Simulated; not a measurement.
# Ti2O3: the cost of one run

Program: an electronic-structure code. Level of theory: DFT PBE, scalar-relativistic, plane waves, PAW. These are calculated values, not measurements.

## Step 1: Starting point

Symmetry: R-3c, No. 167, trigonal system. The conventional cell has a = 5.107 Å, b = 5.107 Å, c = 13.777 Å, α = 90.00°, β = 90.00°, γ = 120.00°. Around Ti (site symmetry 3) lie 6 O at 2.01 to 2.07 Å. O (site symmetry 2) has 4 Ti at 2.01 to 2.07 Å in its first shell of neighbours.

Coordinates:

```xyz
40
Lattice="-5.1068 -2.9484 4.5923 5.1068 -2.9484 4.5923 0.0000 5.8969 4.5923" Properties=species:S:1:pos:R:3 pbc="T T T"
Ti    0.0000    0.0000    4.7467
Ti    0.0000   -2.9484    9.3390
Ti   -2.5534    1.4742    9.3390
Ti    2.5534    1.4742    9.3390
Ti    0.0000    0.0000    2.1418
Ti    0.0000   -2.9484    6.7342
Ti   -2.5534    1.4742    6.7342
Ti    2.5534    1.4742    6.7342
Ti   -2.5534   -1.4742    4.4380
Ti    2.5534   -1.4742    4.4380
Ti    0.0000    2.9484    4.4380
Ti    0.0000    0.0000    9.0303
Ti   -2.5534   -1.4742    7.0429
Ti    2.5534   -1.4742    7.0429
Ti    0.0000    2.9484    7.0429
Ti    0.0000    0.0000   11.6352
O     1.6056    0.0000    3.4443
O     1.6056   -2.9484    8.0366
O    -0.9479    1.4742    8.0366
O     4.1590    1.4742    8.0366
O    -0.8028    1.3905    3.4443
O    -0.8028   -1.5580    8.0366
O    -3.3562    2.8647    8.0366
O     1.7506    2.8647    8.0366
O    -0.8028   -1.3905    3.4443
O    -0.8028   -4.3389    8.0366
O    -3.3562    0.0838    8.0366
O     1.7506    0.0838    8.0366
O    -4.1590   -1.4742    5.7404
O     0.9479   -1.4742    5.7404
O    -1.6056    2.9484    5.7404
O    -1.6056    0.0000   10.3328
O    -1.7506   -2.8647    5.7404
O     3.3562   -2.8647    5.7404
O     0.8028    1.5580    5.7404
O     0.8028   -1.3905   10.3328
O    -1.7506   -0.0838    5.7404
O     3.3562   -0.0838    5.7404
O     0.8028    4.3389    5.7404
O     0.8028    1.3905   10.3328
```

The runs take a perfect supercell of 40 atoms; the defect goes to fractional position (0.093, 0.407, 0.250).

## Step 2: The perfect supercell

Contents of input.yaml:

```yaml
crystal:
  lattice:
    - [-5.106831, -2.94843, 4.592336]
    - [5.106831, -2.94843, 4.592336]
    - [0.0, 5.89686, 4.592336]
  atoms:
    - { symbol: Ti, position: [0.344537, 0.344537, 0.344537] }
    - { symbol: Ti, position: [0.844537, 0.844537, 0.344537] }
    - { symbol: Ti, position: [0.844537, 0.344537, 0.844537] }
    - { symbol: Ti, position: [0.344537, 0.844537, 0.844537] }
    - { symbol: Ti, position: [0.155463, 0.155463, 0.155463] }
    - { symbol: Ti, position: [0.655463, 0.655463, 0.155463] }
    - { symbol: Ti, position: [0.655463, 0.155463, 0.655463] }
    - { symbol: Ti, position: [0.155463, 0.655463, 0.655463] }
    - { symbol: Ti, position: [0.655463, 0.155463, 0.155463] }
    - { symbol: Ti, position: [0.155463, 0.655463, 0.155463] }
    - { symbol: Ti, position: [0.155463, 0.155463, 0.655463] }
    - { symbol: Ti, position: [0.655463, 0.655463, 0.655463] }
    - { symbol: Ti, position: [0.844537, 0.344537, 0.344537] }
    - { symbol: Ti, position: [0.344537, 0.844537, 0.344537] }
    - { symbol: Ti, position: [0.344537, 0.344537, 0.844537] }
    - { symbol: Ti, position: [0.844537, 0.844537, 0.844537] }
    - { symbol: O, position: [0.092803, 0.407197, 0.25] }
    - { symbol: O, position: [0.592803, 0.907197, 0.25] }
    - { symbol: O, position: [0.592803, 0.407197, 0.75] }
    - { symbol: O, position: [0.092803, 0.907197, 0.75] }
    - { symbol: O, position: [0.25, 0.092803, 0.407197] }
    - { symbol: O, position: [0.75, 0.592803, 0.407197] }
    - { symbol: O, position: [0.75, 0.092803, 0.907197] }
    - { symbol: O, position: [0.25, 0.592803, 0.907197] }
    - { symbol: O, position: [0.407197, 0.25, 0.092803] }
    - { symbol: O, position: [0.907197, 0.75, 0.092803] }
    - { symbol: O, position: [0.907197, 0.25, 0.592803] }
    - { symbol: O, position: [0.407197, 0.75, 0.592803] }
    - { symbol: O, position: [0.907197, 0.092803, 0.25] }
    - { symbol: O, position: [0.407197, 0.592803, 0.25] }
    - { symbol: O, position: [0.407197, 0.092803, 0.75] }
    - { symbol: O, position: [0.907197, 0.592803, 0.75] }
    - { symbol: O, position: [0.75, 0.407197, 0.092803] }
    - { symbol: O, position: [0.25, 0.907197, 0.092803] }
    - { symbol: O, position: [0.25, 0.407197, 0.592803] }
    - { symbol: O, position: [0.75, 0.907197, 0.592803] }
    - { symbol: O, position: [0.592803, 0.25, 0.407197] }
    - { symbol: O, position: [0.092803, 0.75, 0.407197] }
    - { symbol: O, position: [0.092803, 0.25, 0.907197] }
    - { symbol: O, position: [0.592803, 0.75, 0.907197] }
basis:
  ecutwfc: 420
  fft_grid_basis: typed
kpoints:
  mp_grid: { grid: [3, 3, 3] }
hamiltonian:
  xc: pbe
  pseudopotentials: { kind: paw }
scf:
  occupations: { method: gaussian, width: 0.05 }
output:
  forces: true
  stress: false
  eigenvalues: true
  bader: false
  write_density: true
  volumetric_format: npy
```

On the command line:

```sh
$ dft run input.yaml --threads 4 --pin off --max-ram 10240MiB --backend cpu --events-out ev --progress --plain --runs-dir out
```

What time and memory should one allow on 4 threads of Intel Xeon 6975P-C (Granite Rapids), shared host?

About 6.3 s, with a peak of 2.1 GiB.
